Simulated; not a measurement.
# CaSi: electron–phonon coupling, part 2 of 2

The task, for CaSi: relax to small forces and stress and compute electron–phonon coupling and what follows from it.

DFT PBE, scalar-relativistic, plane waves, PAW. Earlier steps stand in the parts before.

### Step 3. Electron–phonon coupling

input.yaml reads:

```yaml
crystal:
  lattice:
    - [2.2668262546, -5.387275226, 0.0]
    - [2.2668262546, 5.387275226, 0.0]
    - [0.0, 0.0, 3.8939603937]
  atoms:
    - { symbol: Ca, position: [0.6394983485, 0.3605016515, 0.25] }
    - { symbol: Ca, position: [0.3605016515, 0.6394983485, 0.75] }
    - { symbol: Si, position: [0.9309066511, 0.0690933489, 0.25] }
    - { symbol: Si, position: [0.0690933489, 0.9309066511, 0.75] }
basis:
  ecutwfc: 420
kpoints:
  mp_grid: { grid: [12, 12, 12] }
hamiltonian:
  xc: pbe
scf:
  occupations: { method: fermi_dirac, width: 0.15 }
output:
  eigenvalues: true
phonons:
  method: dfpt
  qmesh: [4, 4, 4]
  temperatures: { t_max: 1000, t_step: 25 }
  qpath:
    path:
      - [[0.0, 0.0, 0.0], [-0.5, 0.5, 0.0], [-0.29426273, 0.70573727, 0.0]]
      - [[0.29426273, 0.29426273, 0.0], [0.0, 0.0, 0.0], [0.0, 0.0, 0.5], [0.29426273, 0.29426273, 0.5]]
      - [[-0.29426273, 0.70573727, 0.5], [-0.5, 0.5, 0.5], [-0.5, 0.5, 0.0]]
      - [[0.0, 0.0, 0.0], [0.0, 0.5, 0.0], [0.0, 0.5, 0.5], [0.0, 0.0, 0.5], [-0.5, 0.5, 0.5]]
    npoints: 8
  electrical_resistivity: { temperatures: [100, 200, 300, 500] }
  superconductivity: {}
```

Launch:

```
$ dft run input.yaml --threads 8 --pin off --max-ram 22528MiB --backend cpu --events-out ev --progress --plain --runs-dir out
```

The program printed:

```text
Warning: phonons: the dynamical matrix that this run interpolates holds no multipole term above the dipole-dipole one, and a site of this crystal is no centre of inversion, so its interpolated transverse optical and acoustic branches and sound speeds can stay off near Gamma, and the density of states and the thermodynamics with them. What a run solves at a wave vector of phonons.qpoints, Gamma apart, where the deck admits one, is free of this, and under fd what a larger phonons.supercell samples
Warning: RAYON_NUM_THREADS=8 ignored (pool sized by the plan → 8); use --threads N
Engine: dft, x86_64-unknown-linux-gnu
Pseudopotentials: kind: paw
Pseudopotential: Ca, paw, valence charge 10, recommended cutoff 420 eV (normal), Ca.paw
Pseudopotential: Si, paw, valence charge 4, recommended cutoff 420 eV (normal), Si.paw
Functional definition: PBE
  parameter kappa = 0.804
  parameter beta = 0.06672455060314922
  exchange = pbe_x(kappa = kappa, mu = beta*pi^2/3)
  correlation = pbe_c(beta = beta)
Crystal: 4 atoms, lattice volume = 95.106 Å³
Basis set: ecut = 420 eV, 1857 PW (Γ), exchange–correlation on 80×80×60 points (8 copies of the dense FFT grid, shifted against one another)
Bands: 18, of which v1, the nominal top of the filled ones, is band 14 counted from 1 (13 counted from 0)
Symmetry: 8 space group operations
k-points: 301 of 1728
Non-local potential: Ca, projectors of the file, l = 0: 3, l = 1: 2, l = 2: 2
Non-local potential: Si, projectors of the file, l = 0: 2, l = 1: 2, l = 2: 2
PAW form: soft (Blöchl's): semilocal exchange-correlation on the pseudo side does not see the compensation charge
PAW one-centre angular grid: Ca, 110 points (default); XC on 64 Gauss nodes
PAW one-centre angular grid: Si, 110 points (default); XC on 64 Gauss nodes
Initial density: superposition of atomic densities (neutral atoms: chi_scale 0, normalization atom), corrected by the library's trained network
Initial wavefunctions: pseudopotential atomic-orbital guess
Functional: x = pbe(κ = 0.804, μ = 0.2195149727645171), c = pbe(β = 0.06672455060314922)
SCF iter   1: F=—  HF=-4907.581584 eV  |F-HF|=—  |Δ(HF+E_count)|=         —  Δρ=2.02e-3  dr2=1.27e-2  ethr=1.77e-3  ⟨swp⟩=7.8  Hψ=32742  notcnv=0
preconditioner: auto → Kerker (q_TF=auto, 2.225 Å⁻¹)  [metal: Δε(μ)=0.010 eV  Ē_g=5.669 eV  σ=0.150 eV  W_gap=0.02  n_scr=20 (ndim 8)  ℏωp=13.2 eV  f_vac=0.000  D(μ)=1.69/eV (n_scr^D=8)]
SCF iter   2: F=—  HF=-4907.580130 eV  |F-HF|=—  |Δ(HF+E_count)|=   1.45e-3  Δρ=1.19e-3  dr2=4.27e-3  ethr=4.53e-5  ⟨swp⟩=1.6  Hψ=8260  notcnv=0
SCF iter   3: F=—  HF=-4907.579254 eV  |F-HF|=—  |Δ(HF+E_count)|=   8.76e-4  Δρ=1.85e-4  dr2=7.18e-5  ethr=1.53e-5  ⟨swp⟩=2.0  Hψ=7098  notcnv=0
[... 5 lines left out ...]
SCF iter   9: F=—  HF=-4907.579245 eV  |F-HF|=—  |Δ(HF+E_count)|=  8.55e-11  Δρ=1.55e-7  dr2=3.43e-11  ethr=1.70e-12  ⟨swp⟩=2.8  Hψ=9959  notcnv=0
SCF iter  10: F=-4907.579245 eV  HF=-4907.579245 eV  |F-HF|=9.09e-13  |Δ(HF+E_count)|=  1.82e-12  Δρ=2.85e-8  dr2=8.15e-13  ethr=1.00e-12  ⟨swp⟩=5.1  Hψ=24016  notcnv=0
SCF 1 converged in 10 iterations: F = -4907.579245 eV  dr2 = 8.15e-13
[... 3 lines left out ...]
eigensolver tolerance schedule: the retry pair's looser diagonalisation over-reported the residual by 367072.52 of it (diagonalisation noise at an unbounded share of the residual, at the tolerance the schedule requests for it); recorded, not acted on — ethr = c·dr2/N_el stays at c = 1.0e-1
[... 4 lines left out ...]
SCF 2 converged in 4 iterations: F = -4907.579245 eV  dr2 = 1.11e-12
phonons: the bands overlap, so this run is a metal and interpolates without the dipole-dipole term. If the crystal is really an insulator or semiconductor, its LO-TO splitting is missing
NSCF: frozen V_eff on 301 k-points
NSCF: frozen V_eff on 301 k-points
[... 123 lines left out ...]
  Hall coefficient in a weak field at 200 K (a third of the trace): -9.819e-11 m³/C (as a tensor it moves by 8.2 % between the two finest meshes); by each state's relaxation time: -1.249e-10 m³/C; by a constant relaxation time: 2.180e-10 m³/C
  mean free path at 300 K (of a tensor a third of its trace): 8.71 nm by what each carries, 7.54 by the Fermi surface alone
  Hall coefficient in a weak field at 300 K (a third of the trace): -1.190e-10 m³/C (as a tensor it moves by 7.9 % between the two finest meshes); by each state's relaxation time: -1.455e-10 m³/C; by a constant relaxation time: 2.215e-10 m³/C
  mean free path at 500 K (of a tensor a third of its trace): 4.97 nm by what each carries, 4.25 by the Fermi surface alone
  Hall coefficient in a weak field at 500 K (a third of the trace): -1.448e-10 m³/C (as a tensor it moves by 7.3 % between the two finest meshes); by each state's relaxation time: -1.672e-10 m³/C; by a constant relaxation time: 2.252e-10 m³/C
  the resistivity times a path that all electrons share, by the Fermi surface of the deck's mesh alone (a third of the trace): 2.944e-15 Ω·m²
  not converged in the mesh (λ; λ_tr; the resistivity at 100 K by 11.25 %; the resistivity at 200 K by 9.61 %; the resistivity at 300 K by 8.57 %; the resistivity at 500 K by 10.38 %): between neighbouring meshes, the two finest first, λ moves by 6.18 % and 20.25 %, λ_tr by 5.62 % and 21.62 % and the resistivity by up to 11.25 % and 92.32 %; an estimate, no bound, puts it up to 2.0e-7 % above the Boltzmann equation's exact value after up to 3 iterations (at most 30 are made, fewer where the estimate is under 1.0e-6 % of each spin channel's own resistivity)
  vibrations of 64 cells: unjudged by the run; compare a larger repeat
  the changes of the potential over all sites missed a rigid shift's by 0.00 % (the site terms' by 0.01 %)
  at the force constants' own smearing the fine mesh and the k-points of their solves give squared frequencies that differ by 0.3 % of the larger at the most, at (-0.5, -0.5, 0)
--- Superconductivity: potentials and phonons of a 4×4×4 supercell ---
           mesh         λ    ħω_log (meV)  μ* declared at (meV)
       16×16×16    0.2547          23.332               26.481
          8×8×8    0.2389          23.435               26.356
          4×4×4    0.1905          23.767               26.321
  λ by the species' shares of the modes' patterns: Ca 0.1167, Si 0.1380
  with the Fermi level up to 45.7 meV (the hardest mode) off, states and modes as they are: density of states 0.7927 to 1.0233 /eV of one spin and cell, λ 0.2405 to 0.2926
  transition temperature on the deck's mesh (K), isotropic and anisotropic, restricted to the Fermi surface (FSR) and over the full bandwidth (FBW), and the last with the density of states resolved in a narrower window:
        μ*   McMillan   Allen–Dynes      iso. FSR      iso. FBW    aniso. FSR    aniso. FBW  narrow window
      0.08      0.072         0.072    none_found    none_found         0.121         0.120          0.120
      0.10      0.019         0.019    none_found    none_found    none_found    none_found     none_found
      0.12      0.003         0.003    none_found    none_found    none_found    none_found     none_found
      0.13      0.001         0.001    none_found    none_found    none_found    none_found     none_found
      0.14      0.000         0.000    none_found    none_found    none_found    none_found     none_found
      0.16      0.000         0.000    none_found    none_found    none_found    none_found     none_found
      0.20      0.000         0.000    none_found    none_found    none_found    none_found     none_found
  none_found: no transition down to 0.1 K
  isotope coefficients −∂ln Tc/∂ln M under μ* = 0.13, the force constants as they are, of the isotropic transitions restricted to the Fermi surface and over the full bandwidth: Ca - and -, Si - and -
  not converged in the mesh (λ): between neighbouring meshes, the two finest first, λ moves by 6.18 % and 20.25 % and the anisotropic transition temperature over the full bandwidth at μ* = 0.13 by nothing (neither mesh has one) and nothing (neither mesh has one); converged means that the two finest part by at most 2.00 % and 5.00 %
  vibrations of 64 cells: unjudged by the run; compare a larger repeat
  the changes of the potential over all sites missed a rigid shift's by 0.00 % (the site terms' by 0.01 %)
  at the force constants' own smearing the fine mesh and the k-points of their solves give squared frequencies that differ by 0.3 % of the larger at the most, at (-0.5, -0.5, 0)
Warning: the largest footprint on record is within 20.0 MiB over the run's memory maximum of 22.00 GiB, but the memory guard recorded no overrun: it can forgive a reading, as where handing back freed memory lowers it. This warning does not change the exit status.
```

It took 1.8 h on 8 threads of AMD EPYC 9R14 (Zen 4), shared host; peak memory 22 GiB.

Frequencies at the path's corners, from the force constants of the 4×4×4 mesh (cm⁻¹):

```
point                                      frequencies
    Y    82 88 126 148 150 176 181 209 209 249 335 369
   C0  121 142 146 146 161 170 191 202 217 227 337 364
   Σ0  121 142 146 146 161 170 191 202 217 227 337 364
    Z  148 148 162 162 182 182 203 203 205 205 323 323
   A0  143 143 152 152 172 172 201 201 231 231 331 331
   E0  143 143 152 152 172 172 201 201 231 231 331 331
    T  148 148 159 159 166 166 200 200 225 225 332 332
    S  114 141 150 153 158 167 184 208 214 232 340 364
    R  139 139 158 158 173 173 201 201 230 230 330 330
```

Phonon density of states in bins of 20 cm⁻¹:

(bin centre (cm⁻¹), share of modes (%)): (10, 0.0), (30, 0.2), (50, 0.5), (70, 1.2), (90, 2.3), (110, 4.0), (130, 6.9), (150, 16.5), (170, 16.8), (190, 9.1), (210, 15.4), (230, 9.6), (250, 0.8), (270, 0.0), (290, 0.0), (310, 3.0), (330, 6.5), (350, 4.7), (370, 2.5)

Harmonic thermodynamics from phthermo.tsv, per atom:

```
T (K)  F_vib (meV)  S (k_B)  C_V (k_B)
    0         37.3     0.00       0.00
   25         37.3     0.02       0.06
   50         37.1     0.18       0.52
   75         36.4     0.51       1.14
  100         34.9     0.90       1.62
  125         32.5     1.31       1.97
  150         29.2     1.69       2.21
  175         25.2     2.04       2.38
  200         20.5     2.37       2.50
  225         15.1     2.67       2.59
  250          9.0     2.94       2.66
  275          2.4     3.20       2.72
  300         -4.8     3.44       2.76
  325        -12.4     3.66       2.79
  350        -20.5     3.87       2.82
  375        -29.1     4.06       2.84
  400        -38.0     4.25       2.86
  425        -47.4     4.42       2.87
  450        -57.1     4.59       2.89
  475        -67.1     4.74       2.90
  500        -77.5     4.89       2.91
  525        -88.2     5.03       2.92
  550        -99.2     5.17       2.92
  575       -110.5     5.30       2.93
  600       -122.0     5.42       2.94
  625       -133.9     5.54       2.94
  650       -145.9     5.66       2.95
  675       -158.2     5.77       2.95
  700       -170.8     5.88       2.95
  725       -183.6     5.98       2.96
  750       -196.6     6.08       2.96
  775       -209.8     6.18       2.96
  800       -223.2     6.27       2.96
  825       -236.8     6.37       2.97
  850       -250.6     6.45       2.97
  875       -264.6     6.54       2.97
  900       -278.8     6.62       2.97
  925       -293.1     6.70       2.97
  950       -307.7     6.78       2.97
  975       -322.4     6.86       2.98
 1000       -337.2     6.94       2.98
```

Phonon-limited resistivity from the Boltzmann equation on a 16×16×16 mesh (μΩ·cm):

```
T (K)   ρxx   ρyy   ρzz
  100  6.31  10.1   3.7
  200  22.8  34.8    13
  300  38.5  59.2  22.2
  500  67.4   106  39.3
```

Superconducting T_c against the Coulomb pseudopotential μ*, which is an input and isn't computed:

```
  μ*  Allen–Dynes (K)  anisotropic Eliashberg (K)
0.08             0.07                        0.12
0.10             0.02                   under 0.1
0.12             0.00                   under 0.1
0.13             0.00                   under 0.1
0.14             0.00                   under 0.1
0.16             0.00                   under 0.1
0.20             0.00                   under 0.1
```

### Step 4. Summary of results

The summary covers parts 1 to 2.

| quantity | value |
| --- | --- |
| highest frequency on the q mesh | 369 cm⁻¹ |
| zero-point energy | 37.3 meV/atom |
| S and C_V at 300 K | 3.44 and 2.76 k_B/atom |
| resistivity at 300 K | 38, 59, 22 μΩ·cm |
| coupling constant λ | 0.25 |
| T_c by Allen–Dynes at μ* = 0.10 | 0.02 K |

In words: On the 4×4×4 q mesh all modes are real. At 300 K the heat capacity has reached 92 % of the Dulong–Petit value, so most modes are already excited. The electron–phonon coupling λ = 0.25 is weak. The run reports that the fine mesh isn't converged, so these figures are loose. For a metal these values are sensitive to the k mesh.
